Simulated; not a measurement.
**BeBr (quartet): wB97M-V, B2PLYP over vertical spin and charge gaps, def2-QZVPP**

How well do these functionals follow the top wave-function level for BeBr (quartet) over vertical spin and charge gaps?

Computed with an electronic-structure code, Gaussian basis. Level: def2-QZVPP, all electrons in the functionals, frozen cores in the correlation of double hybrids and RPA.

The runs, in order: wB97M-V, B2PLYP, at charge 0, quartet; charge 0, doublet; charge 0, sextet; charge 1, triplet; charge 1, quintet.

10 further runs of the same task are left out: 10 set aside as unsound or not needed.

**1. The geometry**

The geometry is a PBE0/def2-TZVP stationary point (not a proven minimum). No spin-orbit coupling is included. The filled d shell of Br may be among the frozen orbitals whatever the setting's name suggests; the logs give the count.

2 atoms, charge 0, spin multiplicity 4.

Atoms are counted from 1 here; the program's logs count them from 0.

Bond lengths: Br1–Be2 2.418 Å.

No dispersion term is added; wB97M-V holds VV10 nonlocal correlation.

The geometry shown and the zero of energy belong to the point charge 0, quartet. The yardstick, RCCSD(T), and other wave-function levels (R restricted, U unrestricted, valence and pair active spaces) come from earlier runs.

**2. wB97M-V, charge 0, quartet**

in.yaml

```yaml
crystal:
  periodic: [false, false, false]
  atoms:
    - {symbol: Br, position_ang: [0.000000, 0.000000, 0.000000]}
    - {symbol: Be, position_ang: [0.000000, 0.000000, 2.418200]}
basis:
  gaussian: {orbitals: "def2-QZVPP.json"}
magnetization: {spin_polarized: true, initial_magnetization: 3}
hamiltonian: {xc: {name: wB97M-V}}
output: {orbitals: {seedname: orbitals}}
```

Command:

```
> dft run in.yaml --threads 1 --pin off --events-out ev --progress --plain --max-ram 2393MiB
```

Standard output:

```text
Functional definition: wB97M-V
  name "wB97M-V"
  cite "Mardirossian & Head-Gordon, J. Chem. Phys. 144, 214110 (2016) doi:10.1063/1.4952647"
  cite "Becke, J. Chem. Phys. 107, 8554 (1997) doi:10.1063/1.475007"
  cite "Vydrov & Van Voorhis, J. Chem. Phys. 133, 244103 (2010) doi:10.1063/1.3521275"
  # Of w^i u^j: cxij and so on, Table III.
  parameter omega = 0.3/bohr
  parameter cx = 0.15
  parameter cx01 = 1.007
  parameter cx10 = 0.259
  parameter css00 = 0.443
  parameter css04 = -1.437
  parameter css10 = -4.535
  parameter css20 = -3.390
  parameter css43 = 4.278
  parameter cos00 = 1.000
  parameter cos10 = 1.358
  parameter cos20 = 2.924
  parameter cos21 = -8.812
  parameter cos60 = -1.390
  parameter cos61 = 9.142
  parameter b = 6.0
  parameter c = 0.01
  gx(w, u) = 1 - cx + cx01*u + cx10*w
  gss(w, u) = css00 + css04*u^4 + css10*w + css20*w^2 + css43*w^4*u^3
  gos(w, u) = cos00 + cos10*w + (cos20 + cos21*u)*w^2 + (cos60 + cos61*u)*w^6
  exchange = spin_sum(e_x_unif_sr(omega)*gx(b97_w, b97_u_x)) + cx*exact_x_sr(omega) + exact_x_lr(omega)
  correlation = spin_sum(e_c_pw_mod_same_spin*gss(b97_w, b97_u_same))
      + integral(e_c_pw_mod_opposite_spin*gos(b97_w_opposite, b97_u_opposite)) + vv10(b, c)
684 factors; their error is unknown
124 factors; integrals over basis functions are off by at most 8.5e-5 eV
mean field evaluation 1: about -70437.8029 eV, gradient 9.7e0 eV
mean field evaluation 2: about -70438.6632 eV, gradient 7.9e0 eV
mean field evaluation 4: about -70438.9197 eV, gradient 8.4e-1 eV
mean field evaluation 8: about -70439.0457 eV, gradient 1.6e-2 eV
mean field evaluation 16: about -70439.0457 eV, gradient 4.6e-5 eV
mean field evaluation 32: about -70439.0457 eV, gradient 3.0e-6 eV
mean field -70439.04572509 eV, -2588.5871850969 hartree, gradient 3.0e-6 eV, S^2 3.752321; 2 other end points of the search recorded, 0 dependent functions left out
reference -70439.04575947 eV, -2588.5871863604 hartree; 21, 18 occupied and 104, 107 virtual orbitals, 684 factors
Total energy: -70439.04575947 eV, -2588.5871863604 hartree
```

Run time: 24 s. Hardware: 1 thread of Arm Neoverse V2, shared host; peak memory 0.42 GiB.

From the report: ⟨S²⟩ of the determinant 3.752 (pure quartet: 3.75).

**3. wB97M-V, charge 0, doublet**

in.yaml, as its differences from that of step 2:

```diff
@@ -7,3 +7,3 @@
   gaussian: {orbitals: "def2-QZVPP.json"}
-magnetization: {spin_polarized: true, initial_magnetization: 3}
+magnetization: {spin_polarized: true, initial_magnetization: 1}
 hamiltonian: {xc: {name: wB97M-V}}
```

Launched as before.

Standard output:

```text
Functional definition: wB97M-V
  name "wB97M-V"
  cite "Mardirossian & Head-Gordon, J. Chem. Phys. 144, 214110 (2016) doi:10.1063/1.4952647"
  cite "Becke, J. Chem. Phys. 107, 8554 (1997) doi:10.1063/1.475007"
  cite "Vydrov & Van Voorhis, J. Chem. Phys. 133, 244103 (2010) doi:10.1063/1.3521275"
  # Of w^i u^j: cxij and so on, Table III.
  parameter omega = 0.3/bohr
  parameter cx = 0.15
  parameter cx01 = 1.007
  parameter cx10 = 0.259
  parameter css00 = 0.443
  parameter css04 = -1.437
  parameter css10 = -4.535
  parameter css20 = -3.390
  parameter css43 = 4.278
  parameter cos00 = 1.000
  parameter cos10 = 1.358
  parameter cos20 = 2.924
  parameter cos21 = -8.812
  parameter cos60 = -1.390
  parameter cos61 = 9.142
  parameter b = 6.0
  parameter c = 0.01
  gx(w, u) = 1 - cx + cx01*u + cx10*w
  gss(w, u) = css00 + css04*u^4 + css10*w + css20*w^2 + css43*w^4*u^3
  gos(w, u) = cos00 + cos10*w + (cos20 + cos21*u)*w^2 + (cos60 + cos61*u)*w^6
  exchange = spin_sum(e_x_unif_sr(omega)*gx(b97_w, b97_u_x)) + cx*exact_x_sr(omega) + exact_x_lr(omega)
  correlation = spin_sum(e_c_pw_mod_same_spin*gss(b97_w, b97_u_same))
      + integral(e_c_pw_mod_opposite_spin*gos(b97_w_opposite, b97_u_opposite)) + vv10(b, c)
684 factors; their error is unknown
124 factors; integrals over basis functions are off by at most 8.5e-5 eV
mean field evaluation 1: about -70442.8673 eV, gradient 9.3e0 eV
mean field evaluation 2: about -70443.4962 eV, gradient 8.7e0 eV
mean field evaluation 4: about -70443.8932 eV, gradient 8.5e-1 eV
mean field evaluation 8: about -70443.9286 eV, gradient 6.2e-2 eV
mean field evaluation 16: about -70444.0330 eV, gradient 1.0e-4 eV
mean field -70444.03301138 eV, -2588.7704644878 hartree, gradient 3.6e-5 eV, S^2 0.751473; 0 other end points of the search recorded, 0 dependent functions left out
reference -70444.03304729 eV, -2588.7704658073 hartree; 20, 19 occupied and 105, 106 virtual orbitals, 684 factors
Total energy: -70444.03304729 eV, -2588.7704658073 hartree
```

Run time: 9.5 s. Hardware: 1 thread of Arm Neoverse V2, shared host; peak memory 0.31 GiB.

From the report: ⟨S²⟩ of the determinant 0.751 (pure doublet: 0.75).

From charge 0, quartet: -481.2 kJ/mol.

**4. wB97M-V, charge 0, sextet**

in.yaml, as its differences from that of step 3:

```diff
@@ -7,3 +7,3 @@
   gaussian: {orbitals: "def2-QZVPP.json"}
-magnetization: {spin_polarized: true, initial_magnetization: 1}
+magnetization: {spin_polarized: true, initial_magnetization: 5}
 hamiltonian: {xc: {name: wB97M-V}}
```

Same command.

Standard output:

```text
Functional definition: wB97M-V
  name "wB97M-V"
  cite "Mardirossian & Head-Gordon, J. Chem. Phys. 144, 214110 (2016) doi:10.1063/1.4952647"
  cite "Becke, J. Chem. Phys. 107, 8554 (1997) doi:10.1063/1.475007"
  cite "Vydrov & Van Voorhis, J. Chem. Phys. 133, 244103 (2010) doi:10.1063/1.3521275"
  # Of w^i u^j: cxij and so on, Table III.
  parameter omega = 0.3/bohr
  parameter cx = 0.15
  parameter cx01 = 1.007
  parameter cx10 = 0.259
  parameter css00 = 0.443
  parameter css04 = -1.437
  parameter css10 = -4.535
  parameter css20 = -3.390
  parameter css43 = 4.278
  parameter cos00 = 1.000
  parameter cos10 = 1.358
  parameter cos20 = 2.924
  parameter cos21 = -8.812
  parameter cos60 = -1.390
  parameter cos61 = 9.142
  parameter b = 6.0
  parameter c = 0.01
  gx(w, u) = 1 - cx + cx01*u + cx10*w
  gss(w, u) = css00 + css04*u^4 + css10*w + css20*w^2 + css43*w^4*u^3
  gos(w, u) = cos00 + cos10*w + (cos20 + cos21*u)*w^2 + (cos60 + cos61*u)*w^6
  exchange = spin_sum(e_x_unif_sr(omega)*gx(b97_w, b97_u_x)) + cx*exact_x_sr(omega) + exact_x_lr(omega)
  correlation = spin_sum(e_c_pw_mod_same_spin*gss(b97_w, b97_u_same))
      + integral(e_c_pw_mod_opposite_spin*gos(b97_w_opposite, b97_u_opposite)) + vv10(b, c)
684 factors; their error is unknown
124 factors; integrals over basis functions are off by at most 8.5e-5 eV
mean field evaluation 1: about -70426.2317 eV, gradient 2.2e1 eV
mean field evaluation 2: about -70429.9770 eV, gradient 1.8e1 eV
mean field evaluation 4: about -70430.8428 eV, gradient 1.0e0 eV
mean field evaluation 8: about -70430.9722 eV, gradient 3.1e-2 eV
mean field evaluation 16: about -70430.9722 eV, gradient 7.4e-5 eV
mean field evaluation 32: about -70430.9722 eV, gradient 4.8e-6 eV
mean field -70430.97222080 eV, -2588.2904892867 hartree, gradient 4.8e-6 eV, S^2 8.752183; 2 other end points of the search recorded, 0 dependent functions left out
reference -70430.97225266 eV, -2588.2904904578 hartree; 22, 17 occupied and 103, 108 virtual orbitals, 684 factors
Total energy: -70430.97225266 eV, -2588.2904904578 hartree
```

Wall time 27 s (1 thread of Arm Neoverse V2, shared host); peak memory 0.43 GiB.

From the report: ⟨S²⟩ of the determinant 8.752 (pure sextet: 8.75).

From charge 0, quartet: +779.0 kJ/mol.

**5. wB97M-V, charge 1, triplet**

in.yaml, as its differences from that of step 4:

```diff
@@ -7,3 +7,4 @@
   gaussian: {orbitals: "def2-QZVPP.json"}
-magnetization: {spin_polarized: true, initial_magnetization: 5}
+total_charge: 1
+magnetization: {spin_polarized: true, initial_magnetization: 2}
 hamiltonian: {xc: {name: wB97M-V}}
```

Launched as before.

Standard output:

```text
Functional definition: wB97M-V
  name "wB97M-V"
  cite "Mardirossian & Head-Gordon, J. Chem. Phys. 144, 214110 (2016) doi:10.1063/1.4952647"
  cite "Becke, J. Chem. Phys. 107, 8554 (1997) doi:10.1063/1.475007"
  cite "Vydrov & Van Voorhis, J. Chem. Phys. 133, 244103 (2010) doi:10.1063/1.3521275"
  # Of w^i u^j: cxij and so on, Table III.
  parameter omega = 0.3/bohr
  parameter cx = 0.15
  parameter cx01 = 1.007
  parameter cx10 = 0.259
  parameter css00 = 0.443
  parameter css04 = -1.437
  parameter css10 = -4.535
  parameter css20 = -3.390
  parameter css43 = 4.278
  parameter cos00 = 1.000
  parameter cos10 = 1.358
  parameter cos20 = 2.924
  parameter cos21 = -8.812
  parameter cos60 = -1.390
  parameter cos61 = 9.142
  parameter b = 6.0
  parameter c = 0.01
  gx(w, u) = 1 - cx + cx01*u + cx10*w
  gss(w, u) = css00 + css04*u^4 + css10*w + css20*w^2 + css43*w^4*u^3
  gos(w, u) = cos00 + cos10*w + (cos20 + cos21*u)*w^2 + (cos60 + cos61*u)*w^6
  exchange = spin_sum(e_x_unif_sr(omega)*gx(b97_w, b97_u_x)) + cx*exact_x_sr(omega) + exact_x_lr(omega)
  correlation = spin_sum(e_c_pw_mod_same_spin*gss(b97_w, b97_u_same))
      + integral(e_c_pw_mod_opposite_spin*gos(b97_w_opposite, b97_u_opposite)) + vv10(b, c)
684 factors; their error is unknown
124 factors; integrals over basis functions are off by at most 8.5e-5 eV
mean field evaluation 1: about -70432.5075 eV, gradient 1.4e1 eV
mean field evaluation 2: about -70433.3392 eV, gradient 1.3e1 eV
mean field evaluation 4: about -70433.6372 eV, gradient 6.3e-1 eV
mean field evaluation 8: about -70433.7542 eV, gradient 1.5e-1 eV
mean field evaluation 16: about -70432.9388 eV, gradient 5.4e0 eV
mean field -70433.75433591 eV, -2588.3927301313 hartree, gradient 5.6e-5 eV, S^2 2.002903; 1 other end points of the search recorded, 0 dependent functions left out
reference -70433.75437756 eV, -2588.3927316620 hartree; 20, 18 occupied and 105, 107 virtual orbitals, 684 factors
Total energy: -70433.75437756 eV, -2588.3927316620 hartree
```

It took 9.5 s on 1 thread of Arm Neoverse V2, shared host; peak memory 0.31 GiB.

From the report: ⟨S²⟩ of the determinant 2.003 (pure triplet: 2.00).

From charge 0, quartet: +510.5 kJ/mol.

**6. wB97M-V, charge 1, quintet**

in.yaml, as its differences from that of step 5:

```diff
@@ -8,3 +8,3 @@
 total_charge: 1
-magnetization: {spin_polarized: true, initial_magnetization: 2}
+magnetization: {spin_polarized: true, initial_magnetization: 4}
 hamiltonian: {xc: {name: wB97M-V}}
```

The command is unchanged.

Standard output:

```text
Functional definition: wB97M-V
  name "wB97M-V"
  cite "Mardirossian & Head-Gordon, J. Chem. Phys. 144, 214110 (2016) doi:10.1063/1.4952647"
  cite "Becke, J. Chem. Phys. 107, 8554 (1997) doi:10.1063/1.475007"
  cite "Vydrov & Van Voorhis, J. Chem. Phys. 133, 244103 (2010) doi:10.1063/1.3521275"
  # Of w^i u^j: cxij and so on, Table III.
  parameter omega = 0.3/bohr
  parameter cx = 0.15
  parameter cx01 = 1.007
  parameter cx10 = 0.259
  parameter css00 = 0.443
  parameter css04 = -1.437
  parameter css10 = -4.535
  parameter css20 = -3.390
  parameter css43 = 4.278
  parameter cos00 = 1.000
  parameter cos10 = 1.358
  parameter cos20 = 2.924
  parameter cos21 = -8.812
  parameter cos60 = -1.390
  parameter cos61 = 9.142
  parameter b = 6.0
  parameter c = 0.01
  gx(w, u) = 1 - cx + cx01*u + cx10*w
  gss(w, u) = css00 + css04*u^4 + css10*w + css20*w^2 + css43*w^4*u^3
  gos(w, u) = cos00 + cos10*w + (cos20 + cos21*u)*w^2 + (cos60 + cos61*u)*w^6
  exchange = spin_sum(e_x_unif_sr(omega)*gx(b97_w, b97_u_x)) + cx*exact_x_sr(omega) + exact_x_lr(omega)
  correlation = spin_sum(e_c_pw_mod_same_spin*gss(b97_w, b97_u_same))
      + integral(e_c_pw_mod_opposite_spin*gos(b97_w_opposite, b97_u_opposite)) + vv10(b, c)
684 factors; their error is unknown
124 factors; integrals over basis functions are off by at most 8.5e-5 eV
mean field evaluation 1: about -70425.7446 eV, gradient 7.3e0 eV
mean field evaluation 2: about -70426.1735 eV, gradient 2.8e0 eV
mean field evaluation 4: about -70426.2347 eV, gradient 3.4e-1 eV
mean field evaluation 8: about -70426.3417 eV, gradient 1.3e-1 eV
mean field evaluation 16: about -70426.3417 eV, gradient 5.4e-5 eV
mean field evaluation 32: about -70426.3417 eV, gradient 2.4e-5 eV
mean field -70426.34169110 eV, -2588.1203204590 hartree, gradient 2.4e-5 eV, S^2 6.002188; 3 other end points of the search recorded, 0 dependent functions left out
reference -70426.34173067 eV, -2588.1203219131 hartree; 21, 17 occupied and 104, 108 virtual orbitals, 684 factors
Total energy: -70426.34173067 eV, -2588.1203219131 hartree
```

It took 25 s on 1 thread of Arm Neoverse V2, shared host; peak memory 0.42 GiB.

From the report: ⟨S²⟩ of the determinant 6.002 (pure quintet: 6.00).

From charge 0, quartet: +1225.8 kJ/mol.

[end of part 1 of 2]
